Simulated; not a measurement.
**AlCr3N4: a trial structure relaxed**

Aim: relax a trial structure of AlCr3N4 and see where it ends.

Computed with an electronic-structure code (DFT PBE, scalar-relativistic, plane waves, PAW, unless a step's input says otherwise).

1 further run of the same task is left out (it didn't finish).

## (1) The starting structure

It takes space group P-43m (No. 215, cubic). Conventional cell: a = 4.511 Å, b = 4.511 Å, c = 4.511 Å, α = 90.00°, β = 90.00°, γ = 90.00°. Al (site symmetry -43m) is surrounded by 4 N at 1.95 Å. Cr (site symmetry -42m) is surrounded by 4 N at 1.95 Å. N (site symmetry 3m) is surrounded by 1 Al at 1.95 Å and 3 Cr at 1.95 Å.

Structure file:

```xyz
8
Lattice="4.5106 0.0000 0.0000 0.0000 4.5106 0.0000 0.0000 0.0000 4.5106" Properties=species:S:1:pos:R:3 pbc="T T T"
Al    0.0000    0.0000    0.0000
Cr    2.2553    0.0000    2.2553
Cr    2.2553    2.2553    0.0000
Cr    0.0000    2.2553    2.2553
N     3.3830    1.1277    1.1277
N     3.3830    3.3830    3.3830
N     1.1277    1.1277    3.3830
N     1.1277    3.3830    1.1277
```

The start is an ordering of an alloy on its end members' structure types: elements ordered on the sites of the AlN type, Cr/Al on Al (P-43m, No. 215).

## (2) The guess as it stands, on a coarse mesh

The input, input.yaml:

```yaml
crystal:
  lattice:
    - [4.51061413, 0.0, 0.0]
    - [0.0, 4.51061413, 0.0]
    - [0.0, 0.0, 4.51061413]
  atoms:
    - { symbol: Al, position: [0.0, 0.0, 0.0] }
    - { symbol: Cr, position: [0.5, 0.0, 0.5], spin: 3.0 }
    - { symbol: Cr, position: [0.5, 0.5, 0.0], spin: 3.0 }
    - { symbol: Cr, position: [0.0, 0.5, 0.5], spin: 3.0 }
    - { symbol: "N", position: [0.75, 0.25, 0.25] }
    - { symbol: "N", position: [0.75, 0.75, 0.75] }
    - { symbol: "N", position: [0.25, 0.25, 0.75] }
    - { symbol: "N", position: [0.25, 0.75, 0.25] }
basis:
  ecutwfc: 420
kpoints:
  mp_grid: { grid: [4, 4, 4] }
hamiltonian:
  xc: pbe
scf:
  occupations: { method: gaussian, width: 0.1 }
  lower_state_search: "off"
output:
  forces: true
  stress: true
  eigenvalues: true
  populations: true
magnetization:
  spin_polarized: true
```

Started as:

```
dft run input.yaml --threads 1 --pin off --max-ram 2560MiB --backend cpu --events-out ev --progress --plain --runs-dir out
```

Standard output, shortened:

```text
Warning: RAYON_NUM_THREADS=1 ignored (pool sized by the plan → 1); use --threads N
[...]
Pseudopotentials: kind: paw
Pseudopotential: Al, paw, valence charge 3, recommended cutoff 420 eV (normal), Al.paw
Pseudopotential: Cr, paw, valence charge 14, recommended cutoff 420 eV (normal), Cr.paw
Pseudopotential: N, paw, valence charge 5, recommended cutoff 420 eV (normal), N.paw
Functional definition: PBE
[...]
Crystal: 8 atoms, lattice volume = 91.771 Å³
Basis set: ecut = 420 eV, 1791 PW (Γ), exchange–correlation on 64×64×64 points (8 copies of the dense FFT grid, shifted against one another)
Bands: 45, of which v1, the nominal top of the filled ones, is band 33 counted from 1 (32 counted from 0)
Symmetry: 24 space group operations
Space group: P-43m (ITA 215), of the structure as read, at distance tolerance 4.5e-5 Å
Magnetic group: BNS 215.70 (UNI 1572), of the structure as read, at distance tolerance 4.5e-5 Å
k-points: 10 of 64 (time reversal used)
[...]
Starting moments: Σ|m| = 9 μB on 3 of 8 sites
[...]
SCF iter   1: F=—  HF=-12214.348547 eV  |F-HF|=—  |Δ(HF+E_count)|=         —  Δρ=8.12e-2 (↑8.12e-2 ↓6.93e-2)  dr2=2.25e1  dr2_m=4.09e-1  M=7.494 μB ∫|m|=7.826 μB  β_m=0.30  ethr=3.10e-3  ⟨swp⟩=6.2  Hψ=3009  notcnv=0
[...]
spin=Collinear: Resta preconditioning applied to the charge; magnetization (m = ρ↑ − ρ↓) channel mixes plain (no charge-response kernel on spin).
[...]
SCF converged after 13 iterations
Magnetization: 5.4769 μB (35.2384 up, 29.7616 down)
Absolute magnetization: 6.2123 μB (∫|ρ↑−ρ↓|, with the PAW one-centre terms)
Spin contamination: 0.1824 ħ² per cell (⟨S²⟩ above its minimum at these occupations)
[...]
Free energy (F): -12210.945118 eV
[...]
E sigma→0 (E₀):  -12210.934737 eV
Entropy (-TS):   -0.020762 eV (-2.595 meV/atom)
Fermi energy:    11.470220 eV
[...]
--- Forces (eV/Å), atoms counted from 1 ---
  atom   1  Al    -0.00000000     0.00000000     0.00000000
  atom   2  Cr     0.00000000    -0.00000000    -0.00000000
  atom   3  Cr     0.00000000    -0.00000000     0.00000000
  atom   4  Cr     0.00000000    -0.00000000    -0.00000000
  atom   5  N      0.15669989    -0.15669989    -0.15669989
  atom   6  N      0.15669989     0.15669989     0.15669989
  atom   7  N     -0.15669989    -0.15669989     0.15669989
  atom   8  N     -0.15669989     0.15669989    -0.15669989
[...]
--- Stress (GPa, compression-positive) ---
      -13.797690      -0.000000      -0.000000
       -0.000000     -13.797690       0.000000
       -0.000000       0.000000     -13.797690
  P = ⅓ Tr σ = -13.7977 GPa (-137.977 kbar)
--- Band table (eV; the first three rows and the last of 20) ---
[...]
--- Löwdin populations: 8 sites ---
  site symbol       q [e]    m [muB]
     0     Al      2.2121     0.0570
     1     Cr     13.1080     1.9364
     2     Cr     13.1080     1.9364
     3     Cr     13.1080     1.9364
     4      N      5.7775    -0.1035
     5      N      5.7775    -0.1035
     6      N      5.7775    -0.1035
     7      N      5.7775    -0.1035
  spilling = 0.005444 (of n_electrons = 65.000000)
```

It took 32 s on 1 thread of Intel Xeon at 2.70GHz, shared host; peak memory 0.38 GiB.

Per atom:

```csv
atom,moment in the atom's sphere (μB),Löwdin electrons
Al1,0.02,2.21
Cr2,1.56,13.11
Cr3,1.56,13.11
Cr4,1.56,13.11
N5,-0.07,5.78
N6,-0.07,5.78
N7,-0.07,5.78
N8,-0.07,5.78
```

The Löwdin counts miss 0.35 of the 65 electrons, which the atomic orbitals do not span, so they are no charges.

The probe gives pressure -13.8 GPa, largest force 0.27 eV/Å, gap on this mesh none (metal). A guess like this is first relaxed loosely on the coarse mesh.

## (3) Rough relaxation on the coarse mesh

Changes to input.yaml since step 2:

```diff
@@ -30 +30,6 @@
   spin_polarized: true
+relax:
+  adjacent_minimum: "off"
+  f_tol: 0.04
+  max_steps: 70
+  cell: { stress_tol: 0.4 }
```

Started as:

```
dft run input.yaml --threads 1 --pin off --max-ram 2560MiB --backend cpu --events-out ev --progress --plain --runs-dir out
```

Standard output:

```text
Warning: RAYON_NUM_THREADS=1 ignored (pool sized by the plan → 1); use --threads N
Engine: dft, x86_64-unknown-linux-gnu
Pseudopotentials: kind: paw
Pseudopotential: Al, paw, valence charge 3, recommended cutoff 420 eV (normal), Al.paw
Pseudopotential: Cr, paw, valence charge 14, recommended cutoff 420 eV (normal), Cr.paw
Pseudopotential: N, paw, valence charge 5, recommended cutoff 420 eV (normal), N.paw
Functional definition: PBE
  parameter kappa = 0.804
  parameter beta = 0.06672455060314922
  exchange = pbe_x(kappa = kappa, mu = beta*pi^2/3)
  correlation = pbe_c(beta = beta)
Crystal: 8 atoms, lattice volume = 91.771 Å³
Basis set: ecut = 420 eV, 1791 PW (Γ), exchange–correlation on 64×64×64 points (8 copies of the dense FFT grid, shifted against one another)
Bands: 45, of which v1, the nominal top of the filled ones, is band 33 counted from 1 (32 counted from 0)
Symmetry: 24 space group operations
Space group: P-43m (ITA 215), of the structure as read, at distance tolerance 4.5e-5 Å
Magnetic group: BNS 215.70 (UNI 1572), of the structure as read, at distance tolerance 4.5e-5 Å
k-points: 10 of 64 (time reversal used)
Non-local potential: Al, projectors of the file, l = 0: 2, l = 1: 2, l = 2: 1
Non-local potential: Cr, projectors of the file, l = 0: 3, l = 1: 2, l = 2: 3, l = 3: 1
Non-local potential: N, projectors of the file, l = 0: 2, l = 1: 2, l = 2: 1
PAW form: soft (Blöchl's): semilocal exchange-correlation on the pseudo side does not see the compensation charge
PAW one-centre angular grid: Al, 110 points (default); XC on 64 Gauss nodes
PAW one-centre angular grid: Cr, 590 points (default); XC on 64 Gauss nodes
PAW one-centre angular grid: N, 110 points (default); XC on 64 Gauss nodes
Initial density: superposition of atomic densities (chi_scale 0.1, normalization cell, long waves kept (reshape's long-wave potential 0.03 eV rms))
Starting moments: Σ|m| = 9 μB on 3 of 8 sites
Initial wavefunctions: pseudopotential atomic-orbital guess
Functional: x = pbe(κ = 0.804, μ = 0.2195149727645171), c = pbe(β = 0.06672455060314922)
SCF iter   1: F=—  HF=-12214.348547 eV  |F-HF|=—  |Δ(HF+E_count)|=         —  Δρ=8.12e-2 (↑8.12e-2 ↓6.93e-2)  dr2=2.25e1  dr2_m=4.09e-1  M=7.494 μB ∫|m|=7.826 μB  β_m=0.30  ethr=3.10e-3  ⟨swp⟩=6.2  Hψ=3009  notcnv=0
preconditioner: auto → Resta (q_TF=auto, 2.576 Å⁻¹)  ε∞=8.1  [insulator: Δε(μ)=0.099 eV  Ē_g=9.341 eV  σ=0.100 eV  W_gap=0.52  n_scr=26 (ndim 8)  ℏωp=24.8 eV  f_vac=0.000  D(μ)=2.98/eV (n_scr^D=26)  ε∞_Penn≈8.1]
spin=Collinear: Resta preconditioning applied to the charge; magnetization (m = ρ↑ − ρ↓) channel mixes plain (no charge-response kernel on spin).
SCF iter   2: F=—  HF=-12210.859610 eV  |F-HF|=—  |Δ(HF+E_count)|=    3.49e0  Δρ=2.64e-2 (↑2.58e-2 ↓2.64e-2)  dr2=1.57e0  dr2_m=1.84e-1  M=7.419 μB ∫|m|=8.036 μB  β_m=0.30  ethr=3.10e-3  ⟨swp⟩=2.4  Hψ=1841  notcnv=0  defer=77
Mixer restart at iter 2: flushing history
preconditioner: auto → Kerker (q_TF=auto, 2.576 Å⁻¹)  [metal: Δε(μ)=0.080 eV  Ē_g=8.467 eV  σ=0.100 eV  W_gap=0.41  n_scr=26 (ndim 8)  ℏωp=24.8 eV  f_vac=0.000  D(μ)=3.20/eV (n_scr^D=26)]
spin=Collinear: Kerker preconditioning applied to the charge; magnetization (m = ρ↑ − ρ↓) channel mixes plain (no charge-response kernel on spin).
spin-set hold released at iteration 2 (the charge has settled, or the pull on large starting moments outlasts its swing): the magnetisation degrees of freedom join the quasi-Newton model from the next iteration; the mixer history was flushed
SCF iter   3: F=—  HF=-12210.819375 eV  |F-HF|=—  |Δ(HF+E_count)|=   4.02e-2  Δρ=2.03e-2 (↑2.03e-2 ↓2.00e-2)  dr2=7.96e-1  dr2_m=1.15e-1  M=7.267 μB ∫|m|=7.920 μB  β_m=0.65  ethr=2.42e-3  ⟨swp⟩=2.0  Hψ=1126  notcnv=0  defer=77
SCF iter   4: F=—  HF=-12210.907832 eV  |F-HF|=—  |Δ(HF+E_count)|=   8.85e-2  Δρ=1.18e-2 (↑1.18e-2 ↓5.23e-3)  dr2=1.39e-1  dr2_m=3.90e-2  M=6.746 μB ∫|m|=7.461 μB  β_m=0.71  ethr=1.22e-3  ⟨swp⟩=2.2  Hψ=1357  notcnv=0  defer=77
SCF iter   5: F=—  HF=-12210.923984 eV  |F-HF|=—  |Δ(HF+E_count)|=   1.62e-2  Δρ=8.71e-3 (↑3.08e-3 ↓8.71e-3)  dr2=1.04e-1  dr2_m=1.48e-2  M=6.452 μB ∫|m|=7.225 μB  β_m=0.72  ethr=2.14e-4  ⟨swp⟩=2.6  Hψ=1560  notcnv=0  defer=77
SCF iter   6: F=—  HF=-12210.922935 eV  |F-HF|=—  |Δ(HF+E_count)|=   1.05e-3  Δρ=5.56e-3 (↑5.56e-3 ↓4.41e-3)  dr2=4.81e-3  dr2_m=1.98e-2  M=6.179 μB ∫|m|=6.936 μB  β_m=0.75  ethr=1.61e-4  ⟨swp⟩=2.0  Hψ=1273  notcnv=0  defer=72
SCF iter   7: F=—  HF=-12210.942885 eV  |F-HF|=—  |Δ(HF+E_count)|=   1.99e-2  Δρ=3.96e-3 (↑3.96e-3 ↓1.42e-3)  dr2=6.50e-3  dr2_m=5.74e-3  M=5.662 μB ∫|m|=6.422 μB  β_m=0.93  ethr=7.40e-6  ⟨swp⟩=2.0  Hψ=1338  notcnv=0  defer=72
SCF iter   8: F=—  HF=-12210.944496 eV  |F-HF|=—  |Δ(HF+E_count)|=   1.61e-3  Δρ=1.15e-3 (↑1.15e-3 ↓9.53e-4)  dr2=1.02e-4  dr2_m=9.07e-4  M=5.430 μB ∫|m|=6.166 μB  β_m=0.97  ethr=7.40e-6  ⟨swp⟩=2.0  Hψ=1546  notcnv=0  defer=72
SCF iter   9: F=—  HF=-12210.945031 eV  |F-HF|=—  |Δ(HF+E_count)|=   5.35e-4  Δρ=3.85e-4 (↑3.85e-4 ↓3.54e-4)  dr2=1.87e-5  dr2_m=1.11e-4  M=5.497 μB ∫|m|=6.237 μB  β_m=0.98  ethr=1.56e-7  ⟨swp⟩=2.0  Hψ=1497  notcnv=0  defer=72
SCF iter  10: F=—  HF=-12210.945094 eV  |F-HF|=—  |Δ(HF+E_count)|=   6.25e-5  Δρ=1.26e-4 (↑1.26e-4 ↓6.94e-5)  dr2=6.19e-6  dr2_m=7.49e-6  M=5.482 μB ∫|m|=6.218 μB  β_m=0.99  ethr=2.87e-8  ⟨swp⟩=2.0  Hψ=1369  notcnv=0  defer=72
SCF iter  11: F=—  HF=-12210.945118 eV  |F-HF|=—  |Δ(HF+E_count)|=   2.43e-5  Δρ=5.70e-5 (↑5.70e-5 ↓2.35e-5)  dr2=1.55e-6  dr2_m=1.28e-6  M=5.479 μB ∫|m|=6.214 μB  β_m=0.95  ethr=9.52e-9  ⟨swp⟩=2.0  Hψ=1162  notcnv=0  defer=72
iter 12 did not close the SCF: its close was put off for a magnetic moment that had not settled (scf_convergence_deferred on its scf_iter line)
SCF iter  12: F=-12210.945118 eV  HF=-12210.945118 eV  |F-HF|=2.57e-8  |Δ(HF+E_count)|=   4.64e-7  Δρ=1.05e-5 (↑1.05e-5 ↓1.00e-5)  dr2=7.32e-9  dr2_m=8.73e-8  M=5.477 μB ∫|m|=6.212 μB  β_m=0.97  ethr=1.54e-10  ⟨swp⟩=8.3  Hψ=3827  notcnv=0
SCF iter  13: F=-12210.945118 eV  HF=-12210.945118 eV  |F-HF|=1.10e-9  |Δ(HF+E_count)|=   5.85e-8  Δρ=9.50e-7 (↑9.50e-7 ↓6.63e-7)  dr2=1.68e-9  dr2_m=1.39e-10  M=5.477 μB ∫|m|=6.211 μB  ethr=1.13e-11  ⟨swp⟩=1.0  Hψ=2473  notcnv=0
SCF 1 converged in 13 iterations: F = -12210.945118 eV  dr2 = 1.68e-9
relax step   1: F+E_penalty+E_count = -12210.94511845 eV  Δ(F+E_penalty+E_count) = +0.000e0 eV  max|allowed force component| = 1.567e-1 eV/Å  Δτ_max = 0.0000 Å  P = -13.798 GPa  Ω = 91.771 Å³  (13 SCF iters, dr2 threshold 1.00e-7 eV, accepted)
[... 16 lines left out ...]
relax step   2: F+E_penalty+E_count = -12211.22004473 eV  Δ(F+E_penalty+E_count) = -2.749e-1 eV  max|allowed force component| = 1.152e-1 eV/Å  Δτ_max = 0.0067 Å  P = -6.070 GPa  Ω = 87.715 Å³  energy of the carried Pulay correction = +1.223e-2 eV  (7 SCF iters, dr2 threshold 8.00e-7 eV, accepted)
[... 13 lines left out ...]
relax step   3: F+E_penalty+E_count = -12211.28359303 eV  Δ(F+E_penalty+E_count) = -6.355e-2 eV  max|allowed force component| = 1.014e-2 eV/Å  Δτ_max = 0.0108 Å  P = +0.946 GPa  Ω = 84.733 Å³  energy of the carried Pulay correction = +2.158e-2 eV  (7 SCF iters, dr2 threshold 8.00e-7 eV, accepted)
[... 10 lines left out ...]
relax step   4: F+E_penalty+E_count = -12211.28343664 eV  Δ(F+E_penalty+E_count) = +1.564e-4 eV  max|allowed force component| = 1.045e-2 eV/Å  Δτ_max = 0.0014 Å  P = -0.051 GPa  Ω = 85.119 Å³  energy of the carried Pulay correction = +2.035e-2 eV  (5 SCF iters, dr2 threshold 8.00e-7 eV, accepted)
[... 12 lines left out ...]
relax step   5: F+E_penalty+E_count = -12211.26939969 eV  Δ(F+E_penalty+E_count) = +1.404e-2 eV  max|allowed force component| = 1.072e-2 eV/Å  Δτ_max = 0.0000 Å  P = -0.323 GPa  Ω = 85.119 Å³  stress off target by 3.23e-1 GPa  SCF on the basis re-selected at this cell (its energy is not comparable with the rows above)  (6 SCF iters)
basis re-selected at this cell: Δ(F+E_penalty+E_count) = +1.404e-2 eV, ΔP = -0.273 GPa vs the last step (what re-selecting the basis moved, of the pressure what is left beyond the Pulay correction that the steps carried, after the strain that the cell walked since its last selection, with what the two solves' SCF thresholds leave and, on support functions, any second-order correction that the steps lacked; it is no measure of the basis error at this ecutwfc). The dense FFT grid was sized anew with the basis: this SCF ran on 30×30×30 points, the steps before it on 32×32×32, so part of this shift can come from that change (see relax.cell in the input reference). This SCF's stress stands 3.23e-1 GPa from its target on what of the cell is left free (relax.cell.stress_tol is 4.00e-1 GPa) and its largest allowed force component is 1.07e-2 eV/Å (relax.f_tol is 4.00e-2 eV/Å): within both
SCF converged after 6 iterations
Magnetization: 5.3128 μB (35.1564 up, 29.8436 down)
Absolute magnetization: 5.9210 μB (∫|ρ↑−ρ↓|, with the PAW one-centre terms)
Spin contamination: 0.1535 ħ² per cell (⟨S²⟩ above its minimum at these occupations)
Per-site moments (μB) at R_I (Å): [(0.01835203000551289, 0.7780764234608122), (1.4766525368840646, 0.7882997639764998), (1.4766525368840655, 0.7882997639764998), (1.4766525368840644, 0.7882997639764998), (-0.05461266074479111, 0.7780764234608124), (-0.054612660744791305, 0.7780764234608122), (-0.05461266074479119, 0.7780764234608124), (-0.05461266074479113, 0.7780764234608124)]
Free energy (F): -12211.269400 eV
Harris-Foulkes:  -12211.269400 eV  (|F-HF|=1.11e-9)
Internal energy: -12211.256732 eV  (E = F + TS)
E sigma→0 (E₀):  -12211.263066 eV
Entropy (-TS):   -0.012668 eV (-1.584 meV/atom)
Fermi energy:    12.580880 eV
--- Per-component energies (eV) ---
  E_band       = -650.567460
  E_kinetic    = 1573.861080
  E_local      = -5948.555447  (includes V_loc(G=0)·N_el)
  E_nonlocal   = 432.840738
  E_hartree    = 2478.857708
  E_xc         = -697.775715
  E_vxc        = -867.121404  (∫ρ·V_xc dr)
  E_paw        = -4563.177222  (= ΣΔE_a)
  E_vpaw       = -799.311830  (= ΣTr[D̂ρ^β])
  E_aug_tail   = 0.001522  (compensation charges beyond the density's cutoff)
  E_ewald      = -5487.309396
  E_smearing   = -0.012668  (= −TS)
  E_closure    = -0.000000  (closes the sum)
  Σ components = -12211.269400   (vs F -12211.269400, Δ=0.00e0)
--- Forces (eV/Å), atoms counted from 1 ---
  atom   1  Al     0.00000000    -0.00000000     0.00000000
  atom   2  Cr    -0.00000000     0.00000000     0.00000000
  atom   3  Cr    -0.00000000     0.00000000     0.00000000
  atom   4  Cr    -0.00000000     0.00000000     0.00000000
  atom   5  N     -0.01071983     0.01071983     0.01071983
  atom   6  N     -0.01071983    -0.01071983    -0.01071983
  atom   7  N      0.01071983     0.01071983    -0.01071983
  atom   8  N      0.01071983    -0.01071983     0.01071983
  max |Σ_I F_I| component: 5.72e-17 eV/Å
--- Stress (GPa, compression-positive) ---
       -0.323359       0.000000       0.000000
        0.000000      -0.323359       0.000000
        0.000000       0.000000      -0.323359
  P = ⅓ Tr σ = -0.3234 GPa (-3.234 kbar)
--- Band table (eV; the first three rows and the last of 20) ---
  k-point 0 ↑: bands = ["-60.4012", "-60.3841", "-60.3841", "-31.8470", "-31.8470", "-31.8470", "-31.7329", "-31.7329", "-31.7329", "-31.7224", "-31.7224", "-31.7224", "-4.1899", "-2.2128", "-2.2128", "-2.2128", "4.7020", "5.8432", "5.8432", "7.4513", "7.4513", "7.4513", "8.1745", "8.1745", "8.1745", "8.7727", "8.7727", "8.7727", "11.2411", "11.2411", "11.2411", "11.3483", "11.3483", "11.7478", "11.8845", "12.5598", "12.5598", "13.3303", "13.3303", "13.3303", "14.9894", "15.6246", "15.6246", "15.6246", "18.7787"]
[... 3 lines left out ...]
--- Relaxed structure (4 steps of the walk, 4 accepted, 1 SCFs on fresh bases) ---
  F+E_penalty+E_count = -12211.26939969 eV   max|allowed force component| = 1.072e-2 eV/Å   (the final SCF, on the basis selected at the relaxed cell)
  cell:  # Å, volume = 85.1194 Å³
    - [4.398886866591171, -1.6049416203226966e-34, 7.382731635843324e-34]
    - [-4.172848212839011e-34, 4.398886866591171, 6.419768304879993e-35]
    - [8.666684933359862e-34, 1.9259301280045357e-34, 4.398886866591171]
  atoms:
    - { symbol: Al, position: [2.103210058726124e-20, -1.8027514789081075e-20, 6.009171596360342e-20] }
    - { symbol: Cr, position: [0.5, -1.8027514789081027e-20, 0.5] }
    - { symbol: Cr, position: [0.5, 0.5, 6.009171596360341e-20] }
    - { symbol: Cr, position: [2.10321005872612e-20, 0.5, 0.5] }
    - { symbol: N, position: [0.7524317863247032, 0.24756821367529686, 0.24756821367529686] }
    - { symbol: N, position: [0.7524317863247032, 0.7524317863247032, 0.7524317863247032] }
    - { symbol: N, position: [0.24756821367529686, 0.24756821367529686, 0.7524317863247032] }
    - { symbol: N, position: [0.24756821367529686, 0.7524317863247032, 0.24756821367529686] }
--- Löwdin populations: 8 sites ---
  site symbol       q [e]    m [muB]
     0     Al      2.1880     0.0546
     1     Cr     13.1324     1.8559
     2     Cr     13.1324     1.8559
     3     Cr     13.1324     1.8559
     4      N      5.7662    -0.0819
     5      N      5.7662    -0.0819
     6      N      5.7662    -0.0819
     7      N      5.7662    -0.0819
  spilling = 0.005383 (of n_electrons = 65.000000)
```

Run time: 57 s. Hardware: 1 thread of Intel Xeon at 2.70GHz, shared host; peak memory 0.4 GiB.

Step by step:

```csv
step,E - E(step 1) (eV/cell),largest force component (eV/Å),pressure (GPa),volume (Å³)
1,0.0000,0.1567,-13.80,91.77
2,-0.2749,0.1152,-6.07,87.71
3,-0.3385,0.0101,0.95,84.73
4,-0.3383,0.0104,-0.05,85.12
5,-0.3243,0.0107,-0.32,85.12
```

Step 1 is the start. Step 5 repeats the geometry before it on a plane-wave basis chosen anew for that cell, so its energy need not be comparable with the rows above.

|  | before | after | change |
| --- | --- | --- | --- |
| a (Å) | 4.511 | 4.399 | -2.5 % |
| b (Å) | 4.511 | 4.399 | -2.5 % |
| c (Å) | 4.511 | 4.399 | -2.5 % |
| volume (Å³/atom) | 11.47 | 10.64 | -7.2 % |
| shortest distance (Å) | 1.953 | 1.886 | -3.4 % |
| space group (0.01 Å) | P-43m | P-43m | same |

The run keeps the 24 symmetry operations of the start, so it could not have lowered the symmetry.

Per atom:

```csv
atom,moment in the atom's sphere (μB),Löwdin electrons
Al1,0.02,2.19
Cr2,1.48,13.13
Cr3,1.48,13.13
Cr4,1.48,13.13
N5,-0.05,5.77
N6,-0.05,5.77
N7,-0.05,5.77
N8,-0.05,5.77
```

The Löwdin counts miss 0.35 of the 65 electrons, which the atomic orbitals do not span, so they are no charges.

(Continued in part 2 of 2.)
